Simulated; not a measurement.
# CaZn2Sb2: other elements on the same sites

Aim: put other elements on the sites of CaZn2Sb2 (Ca → Be, Zn → Cd), relax each crystal within the symmetry of the start, and see how size, gap and stability follow.

Program: an electronic-structure code. Level of theory: DFT PBEsol, scalar-relativistic, plane waves, PAW. These are calculated values, not measurements.

1 further run of the same task is left out (set aside as unsound or not needed). Runs told in other sessions of the task aren't counted.

### Step 1. Starting point

The structure is trigonal, space group P-3m1 (No. 164). Conventional cell: a = 4.411 Å, b = 4.411 Å, c = 7.343 Å, α = 90.00°, β = 90.00°, γ = 120.00°. Ca (site symmetry -3m) has 6 Sb at 3.17 Å in its first shell of neighbours. Zn (site symmetry 3m) is surrounded by 4 Sb at 2.67 to 2.76 Å. Sb (site symmetry 3m) has 4 Zn at 2.67 to 2.76 Å and 3 Ca at 3.17 Å in its first shell of neighbours.

As a file:

```
Ca Zn Sb
1.0
     4.41096    0.00000    0.00000
    -2.20548    3.82000    0.00000
     0.00000    0.00000    7.34302
Ca Zn Sb
1 2 2
Direct
  0.00000 0.00000 0.00000
  0.33333 0.66667 0.63240
  0.66667 0.33333 0.36760
  0.33333 0.66667 0.25656
  0.66667 0.33333 0.74344
```

It is the result of an earlier relaxation at this level (volume 24.75 Å³/atom; gap on the mesh: none (metal)).

### Step 2. Ca → Be, Zn → Cd: the starting cell

The start of BeCd2Sb2: fractional positions of relaxed CaZn2Sb2, cell scaled by 0.965, a guess from tabulated radii.

### Step 3. Probe: one point at the start (BeCd2Sb2)

Contents of input.yaml:

```yaml
crystal:
  lattice:
    - [4.2559168299, 0.0, 0.0]
    - [-2.127958415, 3.6857320911, 0.0]
    - [0.0, 0.0, 7.0849191304]
  atoms:
    - { symbol: Be, position: [0.0, 0.0, 0.0] }
    - { symbol: Cd, position: [0.3333333333, 0.6666666667, 0.6323954302] }
    - { symbol: Cd, position: [0.6666666667, 0.3333333333, 0.3676045698] }
    - { symbol: Sb, position: [0.3333333333, 0.6666666667, 0.2565590869] }
    - { symbol: Sb, position: [0.6666666667, 0.3333333333, 0.7434409131] }
basis:
  ecutwfc: 420
kpoints:
  mp_grid: { grid: [6, 6, 4] }
hamiltonian:
  xc: pbesol
scf:
  occupations: { method: gaussian, width: 0.1 }
output:
  forces: true
  stress: true
  eigenvalues: true
```

Launch:

```
$ dft run input.yaml --threads 1 --pin off --max-ram 2560MiB --backend cpu --events-out ev --progress --plain --runs-dir out
```

The program printed, cut to the lines that bear on the results:

```text
[...]
SCF converged after 6 iterations
Free energy (F): -29270.915685 eV
[...]
E sigma→0 (E₀):  -29270.912424 eV
Entropy (-TS):   -0.006522 eV (-1.304 meV/atom)
Fermi energy:    11.704710 eV
[...]
--- Forces (eV/Å), atoms counted from 1 ---
  atom   1  Be     0.00000000     0.00000000     0.00000000
  atom   2  Cd     0.00000000    -0.00000000     0.21090514
  atom   3  Cd    -0.00000000     0.00000000    -0.21090514
  atom   4  Sb     0.00000000    -0.00000000    -4.32484774
  atom   5  Sb    -0.00000000     0.00000000     4.32484774
[...]
--- Stress (GPa, compression-positive) ---
       16.110155      -0.000000      -0.000000
       -0.000000      16.110155       0.000000
       -0.000000       0.000000      13.735596
  P = ⅓ Tr σ = 15.3186 GPa (153.186 kbar)
--- Band table (eV; the first three rows and the last of 24) ---
[...]
```

It took 6.5 s on 1 thread of Arm Neoverse V1, shared host; peak memory 0.41 GiB.

From the probe: pressure 15.3 GPa, largest force 4.32 eV/Å, gap on this mesh none (metal). Stress or forces are large, so a loose relaxation on a coarse mesh comes first.

### Step 4. Coarse relaxation (BeCd2Sb2)

input.yaml, as its differences from that of step 3:

```diff
@@ -23 +23,6 @@
   eigenvalues: true
+relax:
+  adjacent_minimum: "off"
+  f_tol: 0.05
+  max_steps: 60
+  cell: { stress_tol: 0.5 }
```

Launch:

```
$ dft run input.yaml --threads 1 --pin off --max-ram 2560MiB --backend cpu --events-out ev --progress --plain --runs-dir out
```

The program printed:

```text
Warning: RAYON_NUM_THREADS=1 ignored (pool sized by the plan → 1); use --threads N
Engine: dft, aarch64-unknown-linux-gnu
Pseudopotentials: kind: paw
Pseudopotential: Be, paw, valence charge 2, recommended cutoff 420 eV (normal), Be.paw
Pseudopotential: Cd, paw, valence charge 20, recommended cutoff 420 eV (normal), Cd.paw
Pseudopotential: Sb, paw, valence charge 15, recommended cutoff 420 eV (normal), Sb.paw
Functional definition: PBEsol
  exchange = pbesol_x
  correlation = pbesol_c
Crystal: 5 atoms, lattice volume = 111.135 Å³
Basis set: ecut = 420 eV, 2165 PW (Γ), exchange–correlation on 60×60×96 points (8 copies of the dense FFT grid, shifted against one another)
Bands: 44, of which v1, the nominal top of the filled ones, is band 36 counted from 1 (35 counted from 0)
Symmetry: 12 space group operations
Space group: P-3m1 (ITA 164), of the structure as read, at distance tolerance 4.8e-5 Å
k-points: 24 of 144
Non-local potential: Be, projectors of the file, l = 0: 2, l = 1: 2, l = 2: 1
Non-local potential: Cd, projectors of the file, l = 0: 3, l = 1: 2, l = 2: 2, l = 3: 1
Non-local potential: Sb, projectors of the file, l = 0: 2, l = 1: 2, l = 2: 2, l = 3: 2
PAW form: soft (Blöchl's): semilocal exchange-correlation on the pseudo side does not see the compensation charge
PAW frozen core: Be, regenerated for the run's functional, and the local potential with it (the file was generated under x = pbe(κ = 0.804, μ = 0.2195149727645171), c = pbe(β = 0.06672455060314922))
PAW frozen core: Cd, regenerated for the run's functional, and the local potential with it (the file was generated under x = pbe(κ = 0.804, μ = 0.2195149727645171), c = pbe(β = 0.06672455060314922))
PAW frozen core: Sb, regenerated for the run's functional, and the local potential with it (the file was generated under x = pbe(κ = 0.804, μ = 0.2195149727645171), c = pbe(β = 0.06672455060314922))
PAW one-centre angular grid: Be, 110 points (default); XC on 64 Gauss nodes
PAW one-centre angular grid: Cd, 590 points (default); XC on 64 Gauss nodes
PAW one-centre angular grid: Sb, 590 points (default); XC on 64 Gauss nodes
Initial density: superposition of atomic densities (neutral atoms: chi_scale 0, normalization atom), corrected by the library's trained network
Initial wavefunctions: pseudopotential atomic-orbital guess
Functional: x = pbesol(κ = 0.804, μ = 0.12345679012345678), c = pbesol(β = 0.046)
SCF iter   1: F=—  HF=-29270.920270 eV  |F-HF|=—  |Δ(HF+E_count)|=         —  Δρ=4.47e-3  dr2=1.72e-2  ethr=1.77e-3  ⟨swp⟩=8.0  Hψ=4623  notcnv=0  defer=6
preconditioner: auto → LDOS  [insulator: Δε(μ)=0.154 eV  Ē_g=11.166 eV  σ=0.100 eV  W_gap=0.62  n_scr=34 (ndim 8)  ℏωp=21.1 eV  f_vac=0.017  D(μ)=1.31/eV (n_scr^D=2)  ε∞_Penn≈4.6  β→1.0]
SCF iter   2: F=—  HF=-29270.922516 eV  |F-HF|=—  |Δ(HF+E_count)|=   2.25e-3  Δρ=4.71e-3  dr2=1.75e-2  ethr=2.38e-5  ⟨swp⟩=2.0  Hψ=2182  notcnv=0  defer=35
SCF iter   3: F=—  HF=-29270.915913 eV  |F-HF|=—  |Δ(HF+E_count)|=   6.60e-3  Δρ=9.39e-4  dr2=7.70e-4  ethr=2.38e-5  ⟨swp⟩=2.0  Hψ=1852  notcnv=0  defer=35
SCF iter   4: F=—  HF=-29270.915659 eV  |F-HF|=—  |Δ(HF+E_count)|=   2.54e-4  Δρ=1.30e-4  dr2=2.40e-5  ethr=1.07e-6  ⟨swp⟩=2.0  Hψ=1802  notcnv=0  defer=35
SCF iter   5: F=—  HF=-29270.915686 eV  |F-HF|=—  |Δ(HF+E_count)|=   2.69e-5  Δρ=3.50e-5  dr2=1.56e-6  ethr=3.34e-8  ⟨swp⟩=2.0  Hψ=1668  notcnv=0  defer=35
SCF iter   6: F=-29270.915685 eV  HF=-29270.915685 eV  |F-HF|=3.49e-8  |Δ(HF+E_count)|=   3.72e-7  Δρ=6.87e-6  dr2=7.63e-8  ethr=1.39e-10  ⟨swp⟩=8.0  Hψ=5317  notcnv=0
SCF 1 converged in 6 iterations: F = -29270.915685 eV  dr2 = 7.63e-8
relax step   1: F+E_penalty+E_count = -29270.91568523 eV  Δ(F+E_penalty+E_count) = +0.000e0 eV  max|allowed force component| = 4.325e0 eV/Å  Δτ_max = 0.0000 Å  P = +15.319 GPa  Ω = 111.135 Å³  (6 SCF iters, dr2 threshold 1.00e-7 eV, accepted)
Crystal: 5 atoms, lattice volume = 117.569 Å³
Basis set: ecut = 420 eV, 2311 PW (Γ), exchange–correlation on 60×60×96 points (8 copies of the dense FFT grid, shifted against one another)
Initial density: handed on by an earlier stage of this run
Initial wavefunctions: those handed on with the density
iter 1 solved again at ethr=8.45e-5 eV; its pass at ethr=3.10e-3 eV (dr2=6.09e-2 eV) is discarded
SCF iter   1: F=—  HF=-29272.512516 eV  |F-HF|=—  |Δ(HF+E_count)|=         —  Δρ=7.37e-3  dr2=6.50e-2  ethr=8.45e-5  ⟨swp⟩=2.0  Hψ=5443  notcnv=0
preconditioner: auto → LDOS  [insulator: Δε(μ)=0.103 eV  Ē_g=10.756 eV  σ=0.100 eV  W_gap=0.53  n_scr=34 (ndim 8)  ℏωp=20.5 eV  f_vac=0.028  D(μ)=0.78/eV (n_scr^D=2)  ε∞_Penn≈4.6  β→1.0]
SCF iter   2: F=—  HF=-29272.521276 eV  |F-HF|=—  |Δ(HF+E_count)|=   8.76e-3  Δρ=6.91e-3  dr2=9.40e-2  ethr=8.45e-5  ⟨swp⟩=2.4  Hψ=2154  notcnv=0
SCF iter   3: F=—  HF=-29272.499161 eV  |F-HF|=—  |Δ(HF+E_count)|=   2.21e-2  Δρ=1.26e-3  dr2=6.34e-3  ethr=8.45e-5  ⟨swp⟩=2.0  Hψ=2005  notcnv=0  defer=39
SCF iter   4: F=—  HF=-29272.498097 eV  |F-HF|=—  |Δ(HF+E_count)|=   1.06e-3  Δρ=4.66e-4  dr2=2.17e-4  ethr=8.81e-6  ⟨swp⟩=2.5  Hψ=1453  notcnv=0  defer=39
SCF iter   5: F=—  HF=-29272.498063 eV  |F-HF|=—  |Δ(HF+E_count)|=   3.35e-5  Δρ=8.20e-5  dr2=7.00e-6  ethr=3.02e-7  ⟨swp⟩=2.1  Hψ=1626  notcnv=0  defer=39
SCF iter   6: F=-29272.498064 eV  HF=-29272.498064 eV  |F-HF|=6.92e-9  |Δ(HF+E_count)|=   7.24e-7  Δρ=2.21e-5  dr2=4.91e-7  ethr=6.94e-10  ⟨swp⟩=7.6  Hψ=5332  notcnv=0
SCF 2 converged in 6 iterations: F = -29272.498064 eV  dr2 = 4.91e-7
relax step   2: F+E_penalty+E_count = -29272.49806423 eV  Δ(F+E_penalty+E_count) = -1.582e0 eV  max|allowed force component| = 2.036e0 eV/Å  Δτ_max = 0.1949 Å  P = +4.056 GPa  Ω = 117.569 Å³  energy of the carried Pulay correction = -1.774e-3 eV  (6 SCF iters, dr2 threshold 5.00e-7 eV, accepted)
Crystal: 5 atoms, lattice volume = 116.502 Å³
Basis set: ecut = 420 eV, 2251 PW (Γ), exchange–correlation on 60×60×96 points (8 copies of the dense FFT grid, shifted against one another)
iter 1 solved again at ethr=1.18e-4 eV; its pass at ethr=3.10e-3 eV (dr2=8.46e-2 eV) is discarded
SCF iter   1: F=—  HF=-29273.184350 eV  |F-HF|=—  |Δ(HF+E_count)|=         —  Δρ=7.28e-3  dr2=8.99e-2  ethr=1.18e-4  ⟨swp⟩=1.1  Hψ=5044  notcnv=0
preconditioner: auto → LDOS  [metal: Δε(μ)=0.051 eV  Ē_g=10.595 eV  σ=0.100 eV  W_gap=0.27  n_scr=34 (ndim 8)  ℏωp=20.6 eV  f_vac=0.026  D(μ)=1.58/eV (n_scr^D=2)  β→1.0]
SCF iter   2: F=—  HF=-29273.172292 eV  |F-HF|=—  |Δ(HF+E_count)|=   1.21e-2  Δρ=4.69e-3  dr2=6.59e-2  ethr=1.18e-4  ⟨swp⟩=2.2  Hψ=1926  notcnv=0
SCF iter   3: F=—  HF=-29273.159813 eV  |F-HF|=—  |Δ(HF+E_count)|=   1.25e-2  Δρ=1.47e-3  dr2=6.78e-3  ethr=9.16e-5  ⟨swp⟩=2.0  Hψ=1952  notcnv=0  defer=17
SCF iter   4: F=—  HF=-29273.158319 eV  |F-HF|=—  |Δ(HF+E_count)|=   1.49e-3  Δρ=3.97e-4  dr2=2.37e-4  ethr=9.41e-6  ⟨swp⟩=2.2  Hψ=1539  notcnv=0  defer=17
SCF iter   5: F=—  HF=-29273.158282 eV  |F-HF|=—  |Δ(HF+E_count)|=   3.71e-5  Δρ=7.85e-5  dr2=7.46e-6  ethr=3.30e-7  ⟨swp⟩=2.0  Hψ=1692  notcnv=0  defer=17
SCF iter   6: F=—  HF=-29273.158282 eV  |F-HF|=—  |Δ(HF+E_count)|=   1.28e-7  Δρ=2.51e-5  dr2=5.48e-7  ethr=1.04e-8  ⟨swp⟩=2.0  Hψ=1481  notcnv=0  defer=17
SCF iter   7: F=-29273.158282 eV  HF=-29273.158282 eV  |F-HF|=8.86e-9  |Δ(HF+E_count)|=   8.69e-8  Δρ=6.39e-6  dr2=3.62e-8  ethr=6.94e-10  ⟨swp⟩=7.8  Hψ=4355  notcnv=0
SCF 3 converged in 7 iterations: F = -29273.158282 eV  dr2 = 3.62e-8
relax step   3: F+E_penalty+E_count = -29273.15828154 eV  Δ(F+E_penalty+E_count) = -6.602e-1 eV  max|allowed force component| = 9.773e-1 eV/Å  Δτ_max = 0.1948 Å  P = +0.614 GPa  Ω = 116.502 Å³  energy of the carried Pulay correction = -1.487e-3 eV  (7 SCF iters, dr2 threshold 5.00e-7 eV, accepted)
Crystal: 5 atoms, lattice volume = 112.690 Å³
Basis set: ecut = 420 eV, 2201 PW (Γ), exchange–correlation on 60×60×96 points (8 copies of the dense FFT grid, shifted against one another)
iter 1 solved again at ethr=1.99e-4 eV; its pass at ethr=3.10e-3 eV (dr2=1.43e-1 eV) is discarded
SCF iter   1: F=—  HF=-29273.448616 eV  |F-HF|=—  |Δ(HF+E_count)|=         —  Δρ=8.62e-3  dr2=1.48e-1  ethr=1.99e-4  ⟨swp⟩=1.1  Hψ=5228  notcnv=0
preconditioner: auto → LDOS  [metal: Δε(μ)=0.049 eV  Ē_g=10.647 eV  σ=0.100 eV  W_gap=0.27  n_scr=34 (ndim 8)  ℏωp=21.0 eV  f_vac=0.021  D(μ)=1.50/eV (n_scr^D=2)  β→1.0]
SCF iter   2: F=—  HF=-29273.427709 eV  |F-HF|=—  |Δ(HF+E_count)|=   2.09e-2  Δρ=6.15e-3  dr2=9.91e-2  ethr=1.99e-4  ⟨swp⟩=2.8  Hψ=1964  notcnv=0
SCF iter   3: F=—  HF=-29273.403998 eV  |F-HF|=—  |Δ(HF+E_count)|=   2.37e-2  Δρ=1.48e-3  dr2=7.06e-3  ethr=1.38e-4  ⟨swp⟩=2.0  Hψ=1949  notcnv=0  defer=11
SCF iter   4: F=—  HF=-29273.402509 eV  |F-HF|=—  |Δ(HF+E_count)|=   1.49e-3  Δρ=2.70e-4  dr2=1.15e-4  ethr=9.80e-6  ⟨swp⟩=2.0  Hψ=1642  notcnv=0  defer=11
SCF iter   5: F=—  HF=-29273.402514 eV  |F-HF|=—  |Δ(HF+E_count)|=   5.27e-6  Δρ=6.65e-5  dr2=3.67e-6  ethr=1.59e-7  ⟨swp⟩=2.0  Hψ=1693  notcnv=0  defer=11
SCF iter   6: F=-29273.402513 eV  HF=-29273.402513 eV  |F-HF|=1.43e-7  |Δ(HF+E_count)|=   7.69e-7  Δρ=1.83e-5  dr2=2.35e-7  ethr=6.94e-10  ⟨swp⟩=8.8  Hψ=5082  notcnv=0
SCF 4 converged in 6 iterations: F = -29273.402513 eV  dr2 = 2.35e-7
relax step   4: F+E_penalty+E_count = -29273.40251297 eV  Δ(F+E_penalty+E_count) = -2.442e-1 eV  max|allowed force component| = 3.443e-2 eV/Å  Δτ_max = 0.1953 Å  P = +0.392 GPa  Ω = 112.690 Å³  energy of the carried Pulay correction = -4.381e-4 eV  (6 SCF iters, dr2 threshold 5.00e-7 eV, accepted)
Initial wavefunctions: pseudopotential atomic-orbital guess (no wavefunctions were taken with the density)
iter 1 solved again at ethr=2.48e-6 eV; its pass at ethr=3.10e-3 eV (dr2=1.79e-3 eV) is discarded
SCF iter   1: F=—  HF=-29273.402810 eV  |F-HF|=—  |Δ(HF+E_count)|=         —  Δρ=2.59e-5  dr2=2.69e-7  ethr=2.48e-6  ⟨swp⟩=3.0  Hψ=6510  notcnv=0
eigensolver tolerance schedule: the retry pair's looser diagonalisation over-reported the residual by 6650.61 of it (diagonalisation noise at an unbounded share of the residual, at the tolerance the schedule requests for it); recorded, not acted on — ethr = c·dr2/N_el stays at c = 1.0e-1
preconditioner: auto → LDOS  [metal: Δε(μ)=0.124 eV  Ē_g=10.643 eV  σ=0.100 eV  W_gap=0.47  n_scr=34 (ndim 8)  ℏωp=21.0 eV  f_vac=0.019  D(μ)=1.34/eV (n_scr^D=2)  β→1.0]
SCF iter   2: F=—  HF=-29273.402849 eV  |F-HF|=—  |Δ(HF+E_count)|=   3.92e-5  Δρ=1.29e-5  dr2=1.68e-7  ethr=3.74e-10  ⟨swp⟩=3.0  Hψ=2148  notcnv=0
SCF iter   3: F=—  HF=-29273.402849 eV  |F-HF|=—  |Δ(HF+E_count)|=   5.76e-8  Δρ=4.60e-6  dr2=1.78e-8  ethr=2.33e-10  ⟨swp⟩=2.0  Hψ=1907  notcnv=0
SCF iter   4: F=-29273.402849 eV  HF=-29273.402849 eV  |F-HF|=4.37e-11  |Δ(HF+E_count)|=   4.96e-9  Δρ=6.77e-7  dr2=2.60e-10  ethr=6.94e-12  ⟨swp⟩=7.0  Hψ=4185  notcnv=0
SCF 5 converged in 4 iterations: F = -29273.402849 eV  dr2 = 2.60e-10
relax step   5: F+E_penalty+E_count = -29273.40284909 eV  Δ(F+E_penalty+E_count) = -3.361e-4 eV  max|allowed force component| = 3.439e-2 eV/Å  Δτ_max = 0.0000 Å  P = +0.381 GPa  Ω = 112.690 Å³  stress off target by 4.43e-1 GPa  SCF on the basis re-selected at this cell (its energy is not comparable with the rows above)  (4 SCF iters)
basis re-selected at this cell: Δ(F+E_penalty+E_count) = -3.361e-4 eV, ΔP = -0.010 GPa vs the last step (what re-selecting the basis moved, of the pressure what is left beyond the Pulay correction that the steps carried, after the strain that the cell walked since its last selection, with what the two solves' SCF thresholds leave and, on support functions, any second-order correction that the steps lacked; it is no measure of the basis error at this ecutwfc). This SCF's stress stands 4.43e-1 GPa from its target on what of the cell is left free (relax.cell.stress_tol is 5.00e-1 GPa) and its largest allowed force component is 3.44e-2 eV/Å (relax.f_tol is 5.00e-2 eV/Å): within both
SCF converged after 4 iterations
Free energy (F): -29273.402849 eV
Harris-Foulkes:  -29273.402849 eV  (|F-HF|=4.37e-11)
Internal energy: -29273.396131 eV  (E = F + TS)
E sigma→0 (E₀):  -29273.399490 eV
Entropy (-TS):   -0.006718 eV (-1.344 meV/atom)
Fermi energy:    11.408876 eV
--- Per-component energies (eV) ---
  E_band       = -1195.934305
  E_kinetic    = 1443.626790
  E_local      = -10663.025846  (includes V_loc(G=0)·N_el)
  E_nonlocal   = 804.059126
  E_hartree    = 4971.575157
  E_xc         = -645.711442
  E_vxc        = -656.596633  (∫ρ·V_xc dr)
  E_paw        = -17082.893960  (= ΣΔE_a)
  E_vpaw       = -2067.147609  (= ΣTr[D̂ρ^β])
  E_aug_tail   = 0.000019  (compensation charges beyond the density's cutoff)
  E_ewald      = -8102.383141
  E_core_change = 1.357165  (= ΣΔE_core)
  E_smearing   = -0.006718  (= −TS)
  E_closure    = -0.000000  (closes the sum)
  Σ components = -29273.402849   (vs F -29273.402849, Δ=0.00e0)
--- Forces (eV/Å), atoms counted from 1 ---
  atom   1  Be    -0.00000000    -0.00000000     0.00000000
  atom   2  Cd     0.00000000     0.00000000     0.03439423
  atom   3  Cd    -0.00000000    -0.00000000    -0.03439423
  atom   4  Sb    -0.00000000    -0.00000000    -0.02621264
  atom   5  Sb     0.00000000     0.00000000     0.02621264
  max |Σ_I F_I| component: 1.16e-17 eV/Å
--- Stress (GPa, compression-positive) ---
        0.350154      -0.000000      -0.000000
       -0.000000       0.350154       0.000000
       -0.000000       0.000000       0.443403
  P = ⅓ Tr σ = 0.3812 GPa (3.812 kbar)
--- Band table (eV; the first three rows and the last of 24) ---
  k-point 0: bands = ["-91.6235", "-91.6189", "-52.7161", "-52.7154", "-52.7154", "-52.6995", "-52.6926", "-52.6926", "-17.5398", "-17.5293", "-17.5290", "-17.5290", "-17.5129", "-17.5129", "-17.4580", "-17.4580", "-17.4530", "-17.4530", "-0.2948", "1.3730", "1.8271", "1.8271", "1.9666", "1.9666", "2.5434", "2.5850", "2.5948", "2.5948", "2.8681", "2.8681", "4.7057", "10.7767", "10.7767", "11.0151", "11.0557", "11.0557", "11.6408", "13.4250", "14.2517", "14.7301", "14.7301", "15.7086", "15.7086", "16.0645"]
  k-point 1: bands = ["-91.6235", "-91.6189", "-52.7161", "-52.7154", "-52.7154", "-52.6995", "-52.6926", "-52.6926", "-17.5397", "-17.5295", "-17.5290", "-17.5290", "-17.5128", "-17.5128", "-17.4580", "-17.4580", "-17.4530", "-17.4530", "-0.1828", "1.2695", "1.8265", "1.8265", "1.9642", "1.9642", "2.1474", "2.5974", "2.5974", "2.6004", "2.8679", "2.8679", "5.5681", "9.4173", "10.8576", "10.8576", "11.0672", "11.0672", "12.5730", "13.5153", "14.0208", "14.0208", "14.3716", "15.3222", "16.4028", "16.4028"]
  k-point 2: bands = ["-91.6235", "-91.6189", "-52.7161", "-52.7154", "-52.7154", "-52.6995", "-52.6926", "-52.6926", "-17.5395", "-17.5296", "-17.5291", "-17.5291", "-17.5128", "-17.5128", "-17.4580", "-17.4580", "-17.4530", "-17.4530", "-0.0330", "1.0823", "1.8259", "1.8259", "1.9278", "1.9619", "1.9619", "2.5993", "2.6001", "2.6001", "2.8677", "2.8677", "6.8926", "7.8467", "10.9398", "10.9398", "11.0905", "11.0905", "12.9753", "13.2933", "13.5875", "13.5875", "14.7180", "15.1320", "16.5322", "16.5322"]
  k-point 23: bands = ["-91.6212", "-91.6212", "-52.7189", "-52.7189", "-52.7184", "-52.6931", "-52.6931", "-52.6899", "-17.5362", "-17.5337", "-17.5337", "-17.5186", "-17.5186", "-17.5052", "-17.4597", "-17.4534", "-17.4534", "-17.4480", "1.1881", "1.1881", "1.8888", "2.1617", "2.2273", "2.2273", "2.3688", "2.4515", "2.4515", "2.7743", "3.1582", "3.1582", "6.1435", "6.1435", "6.4833", "7.8734", "10.5134", "10.5134", "11.6943", "11.6943", "13.0673", "14.3011", "16.2956", "16.2956", "17.1125", "17.7548"]
--- Relaxed structure (4 steps of the walk, 4 accepted, 1 SCFs on fresh bases) ---
  F+E_penalty+E_count = -29273.40284909 eV   max|allowed force component| = 3.439e-2 eV/Å   (the final SCF, on the basis selected at the relaxed cell)
  cell:  # Å, volume = 112.6897 Å³
    - [4.259677707565313, 2.8892923806281804e-11, -2.0603266863865376e-18]
    - [-2.129838853807679, 3.688989106671376, 1.0301633432021325e-18]
    - [-3.4298715267824323e-18, -6.228641752546544e-30, 7.171338922736816]
  atoms:
    - { symbol: Be, position: [-1.1287849678418855e-34, -9.75401668014726e-35, 1.5670228610816556e-18] }
    - { symbol: Cd, position: [0.33333333333333337, 0.6666666666666665, 0.6080276874870282] }
    - { symbol: Cd, position: [0.6666666666666667, 0.33333333333333337, 0.3919723125129716] }
    - { symbol: Sb, position: [0.33333333333333337, 0.6666666666666665, 0.1739781773484219] }
    - { symbol: Sb, position: [0.6666666666666667, 0.33333333333333337, 0.8260218226515779] }
```

Run time: 36 s. Hardware: 1 thread of Arm Neoverse V1, shared host; peak memory 0.42 GiB.

Step by step:

```
step  E - E(step 1) (eV/cell)  largest force component (eV/Å)  pressure (GPa)  volume (Å³)
   1                   0.0000                          4.3248           15.32       111.14
   2                  -1.5824                          2.0359            4.06       117.57
   3                  -2.2426                          0.9773            0.61       116.50
   4                  -2.4868                          0.0344            0.39       112.69
   5                  -2.4872                          0.0344            0.38       112.69
```

Step 1 is the start. Step 5 repeats the geometry before it on a plane-wave basis chosen anew for that cell, so its energy need not be comparable with the rows above.

|  | before | after | change |
| --- | --- | --- | --- |
| a (Å) | 4.256 | 4.260 | +0.1 % |
| b (Å) | 4.256 | 4.260 | +0.1 % |
| c (Å) | 7.085 | 7.171 | +1.2 % |
| volume (Å³/atom) | 22.23 | 22.54 | +1.4 % |
| shortest distance (Å) | 2.580 | 2.758 | +6.9 % |
| space group (0.01 Å) | P-3m1 | P-3m1 | same |

Forces and stress were held to the start's 12 operations: a distortion of lower symmetry was not tested.

(Continued in part 2 of 2.)
